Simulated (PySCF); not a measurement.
**CHBr2F: NMR shifts and spin-spin couplings**

What NMR shifts and spin-spin couplings should CHBr2F (`FC(Br)Br`) show?

Programs: PySCF 2.14.0, with density-fitted response routines of our own. Each step states its level of theory. These are calculated values for one molecule in the gas phase, unless marked as measured. Atoms are numbered from 0 throughout.

**Measured values to compare with.**

G. Saielli, R. Bini, A. Bagno, Computational 19F NMR. 2. Organic compounds, RSC Adv. 2014, ESI (exp. from Berger-Braun-Kalinowski 1994 and Everett 1995) reports: 19F shift of F0 against CFCl3 (phase not stated) -84.5 ppm.

How close the calculation comes is told below.

### Step 1. The molecule as given

5 atoms, charge 0, multiplicity 1; geometry from: GFN2-xTB.

Bonds of the start (Å): F0–C1 1.33, C1–Br2 1.95, C1–Br3 1.95, C1–H4 1.09.

### Step 2. Shielding tensors: PBE0/pcSseg-1

What the job is given:

```
{"job": {"kind": "nmr", "xc": "PBE0", "basis": "pcSseg-1"}, "charge": 0, "multiplicity": 1}
F     -0.036294     1.151267    -0.807315
C     -0.006039     0.149391     0.068686
Br     1.648960    -0.851687    -0.156275
Br    -1.557199    -0.994326    -0.209325
H     -0.040806     0.548207     1.087043
```

Method: GIAO PBE0/pcSseg-1 NMR shielding, non-relativistic, gas phase.

The program printed:

```text
coarse grid: 27616 points
cycle   1  E = -5285.4581146500  dE = -1.963e+00  |g| = 1.101e+00  |ddm| = 2.205e+00
cycle   2  E = -5285.3341781701  dE =  1.239e-01  |g| = 1.096e+00  |ddm| = 9.766e-01
cycle   3  E = -5285.5172104346  dE = -1.830e-01  |g| = 3.786e-01  |ddm| = 8.350e-01
cycle   4  E = -5285.5458230766  dE = -2.861e-02  |g| = 7.191e-02  |ddm| = 2.726e-01
cycle   5  E = -5285.5464055318  dE = -5.825e-04  |g| = 2.114e-02  |ddm| = 6.434e-02
cycle   6  E = -5285.5464811852  dE = -7.565e-05  |g| = 5.091e-03  |ddm| = 1.948e-02
cycle   7  E = -5285.5464865373  dE = -5.352e-06  |g| = 5.992e-04  |ddm| = 4.392e-03
final grid: 54336 points
cycle   8  E = -5285.5464330858  dE = -3.379e-08  |g| = 5.964e-04  |ddm| = 1.256e-03
cycle   9  E = -5285.5464330833  dE =  2.554e-09  |g| = 6.049e-04  |ddm| = 9.338e-04
cycle  10  E = -5285.5464331353  dE = -5.196e-08  |g| = 1.095e-04  |ddm| = 4.647e-04
cycle  11  E = -5285.5464331379  dE = -2.647e-09  |g| = 1.123e-05  |ddm| = 9.762e-05
cycle  12  E = -5285.5464331379  dE = -4.184e-11  |g| = 4.247e-06  |ddm| = 1.271e-05
converged SCF energy = -5285.5464331379

GIAO shielding tensors (ppm)
atom      isotropic    diamagn.    paramagn.     s11        s22        s33       span
  0 F      259.772     470.475    -210.703    143.633    300.201    335.483    191.850
  1 C       58.895     235.935    -177.040     17.804     70.693     88.186     70.382
  2 Br    1624.122    3120.597   -1496.475    731.483   1299.547   2841.338   2109.855
  3 Br    1624.232    3120.600   -1496.368    731.602   1299.823   2841.271   2109.668
  4 H       23.333      25.653      -2.319     19.262     23.767     26.971      7.709
```

Wall time 11 s (1 thread, shared host).

The references, computed at this level on geometries of the same kind, shield at (ppm): 1H TMS 31.72, 13C TMS 186.9, 19F CFCl3 170.9, 79Br HBr 2622. Their shielding less the atom's gives the shift. The references are single molecules in the gas phase, so shifts against H2O, NH3, PH3, H3PO4 or CFCl3 are not on the usual liquid scales and can be off by tens of ppm. Atoms listed in one row are averaged.

```csv
atoms,environment,σ (ppm),δ (ppm),δ scaled to CDCl3,measured
C1,sp3 CH bonded to 2 Br and F,58.9,128.0,93.3,–
H4,hydrogen on an sp3 CH bonded to 2 Br and F,23.33,8.38,8.01,–
F0,fluorine on an sp3 carbon,259.8,-88.8,–,-84.5
"Br2, Br3",bromine bonded to C,1624,998,–,–
```

The scaled column applies a straight-line fit of computed shieldings to shifts measured in CDCl3, with any fitted terms for Cl, Br or S neighbours, and one for carbons that bear F (root-mean-square error 0.16 ppm for H, 1.9 ppm for C).

Measured data from: G. Saielli, R. Bini, A. Bagno, Computational 19F NMR. 2. Organic compounds, RSC Adv. 2014, ESI (exp. from Berger-Braun-Kalinowski 1994 and Everett 1995), against CFCl3.

The run also stored atomic charges by several schemes (e):

```csv
atoms,Mulliken,IAO,Hirshfeld,ESP fit
F0,-0.23,-0.25,-0.07,0.06
C1,0.21,0.07,0.09,-0.54
"Br2, Br3",-0.08,-0.01,-0.04,0.06
```

Mayer bond orders: F0–C1 0.98, C1–Br2 1.00, C1–Br3 1.00.

### Step 3. Spin-spin couplings: B3LYP/pcSseg-1+pcJ-1

What the job is given:

```
{"job": {"kind": "j", "xc": "B3LYP", "basis": "pcJ-1"}, "charge": 0, "multiplicity": 1}
F     -0.036294     1.151267    -0.807315
C     -0.006039     0.149391     0.068686
Br     1.648960    -0.851687    -0.156275
Br    -1.557199    -0.994326    -0.209325
H     -0.040806     0.548207     1.087043
```

Level: B3LYP/pcJ-1 Br:pcSseg-1 indirect spin-spin coupling, non-relativistic, gas phase.

The program printed:

```text
coarse grid: 27616 points
cycle   1  E = -5286.2738159158  dE = -1.971e+00  |g| = 1.152e+00  |ddm| = 2.149e+00
cycle   2  E = -5286.1248793037  dE =  1.489e-01  |g| = 1.196e+00  |ddm| = 9.948e-01
cycle   3  E = -5286.3239835453  dE = -1.991e-01  |g| = 4.374e-01  |ddm| = 8.804e-01
cycle   4  E = -5286.3603678134  dE = -3.638e-02  |g| = 8.446e-02  |ddm| = 3.023e-01
cycle   5  E = -5286.3611706655  dE = -8.029e-04  |g| = 3.064e-02  |ddm| = 8.278e-02
cycle   6  E = -5286.3613407304  dE = -1.701e-04  |g| = 5.982e-03  |ddm| = 2.717e-02
cycle   7  E = -5286.3613478911  dE = -7.161e-06  |g| = 8.231e-04  |ddm| = 5.430e-03
final grid: 54336 points
cycle   8  E = -5286.3612537596  dE = -5.532e-08  |g| = 8.630e-04  |ddm| = 1.948e-03
cycle   9  E = -5286.3612537695  dE = -9.939e-09  |g| = 9.023e-04  |ddm| = 1.470e-03
cycle  10  E = -5286.3612538577  dE = -8.819e-08  |g| = 8.498e-05  |ddm| = 6.345e-04
cycle  11  E = -5286.3612538591  dE = -1.347e-09  |g| = 2.544e-05  |ddm| = 9.054e-05
cycle  12  E = -5286.3612538592  dE = -1.019e-10  |g| = 3.855e-06  |ddm| = 2.127e-05
converged SCF energy = -5286.3612538592

Indirect spin-spin couplings (Hz)
  i      j    bonds     total        FC       PSO       DSO        SD
  0 F    1 C    1   -406.273  -369.700   -40.021     1.472     1.977
  0 F    4 H    2     53.934    53.679     2.367     0.054    -2.167
  1 C    4 H    1    232.212   230.195    -0.796     2.008     0.805
```

Run time: 24 s. Hardware: 1 thread, shared host.

A choice of the couplings up to four bonds, sorted by the number of bonds; isotopes 13C, 19F, 1H:

```csv
pair,bonds,J (Hz),Fermi contact (Hz)
F0–C1,1,-406.3,-369.7
C1–H4,1,232.2,230.2
F0–H4,2,53.9,53.7
```

The response was solved for the nuclei of C, F, H alone, so couplings that need other nuclei can be missing.

Quadrupole couplings from the field gradients of the same density:

```csv
atom,isotope,eQq/h (MHz),η
Br2,79Br,615.8,0.02
Br3,79Br,615.8,0.02
```

Joined with the shifts from before (PBE0/pcSseg-1, unscaled), the couplings predict the line list below for 400 MHz. Couplings to quadrupolar nuclei are left out.

1H NMR δ 8.38 (d, J = 53.9 Hz, 1H).

### Step 4. Outcome

```
                                                                quantity                     value
                                  13C shifts against TMS (PBE0/pcSseg-1)                 128.0 ppm
                                   1H shifts against TMS (PBE0/pcSseg-1)                  8.38 ppm
                                19F shifts against CFCl3 (PBE0/pcSseg-1)                 -88.8 ppm
79Br shifts against HBr (PBE0/pcSseg-1, means over atoms taken as alike)                   998 ppm
                                measured, and computed on the same scale     F0 δ -84.5, -88.8 ppm
                    largest coupling of the table (B3LYP/pcSseg-1+pcJ-1)  1J(F,C) F0–C1, -406.3 Hz
```

C1 stands next to heavy halogen, whose spin-orbit shielding this run leaves out, so the computed shift lies too far downfield, most of all for carbon beside Br or I. At PBE0/pcSseg-1: The widest tensor belongs to Br2, Br3: span 2110 ppm, with a paramagnetic part of -1496 ppm. The one measured 19F shift is missed by -4.3 ppm (computed less measured, unscaled). Vibration, temperature and solvent are missing from the calculation, so part of the miss against the measured shifts is not the functional's. Beside Br or I the missing spin-orbit coupling can be the larger part. Of the pairs tabulated at B3LYP/pcSseg-1+pcJ-1, F0–C1 couples most strongly (-406.3 Hz; Fermi contact -369.7 Hz). Spin-orbit coupling is left out, which matters for shieldings and couplings at and beside the heavy atoms.
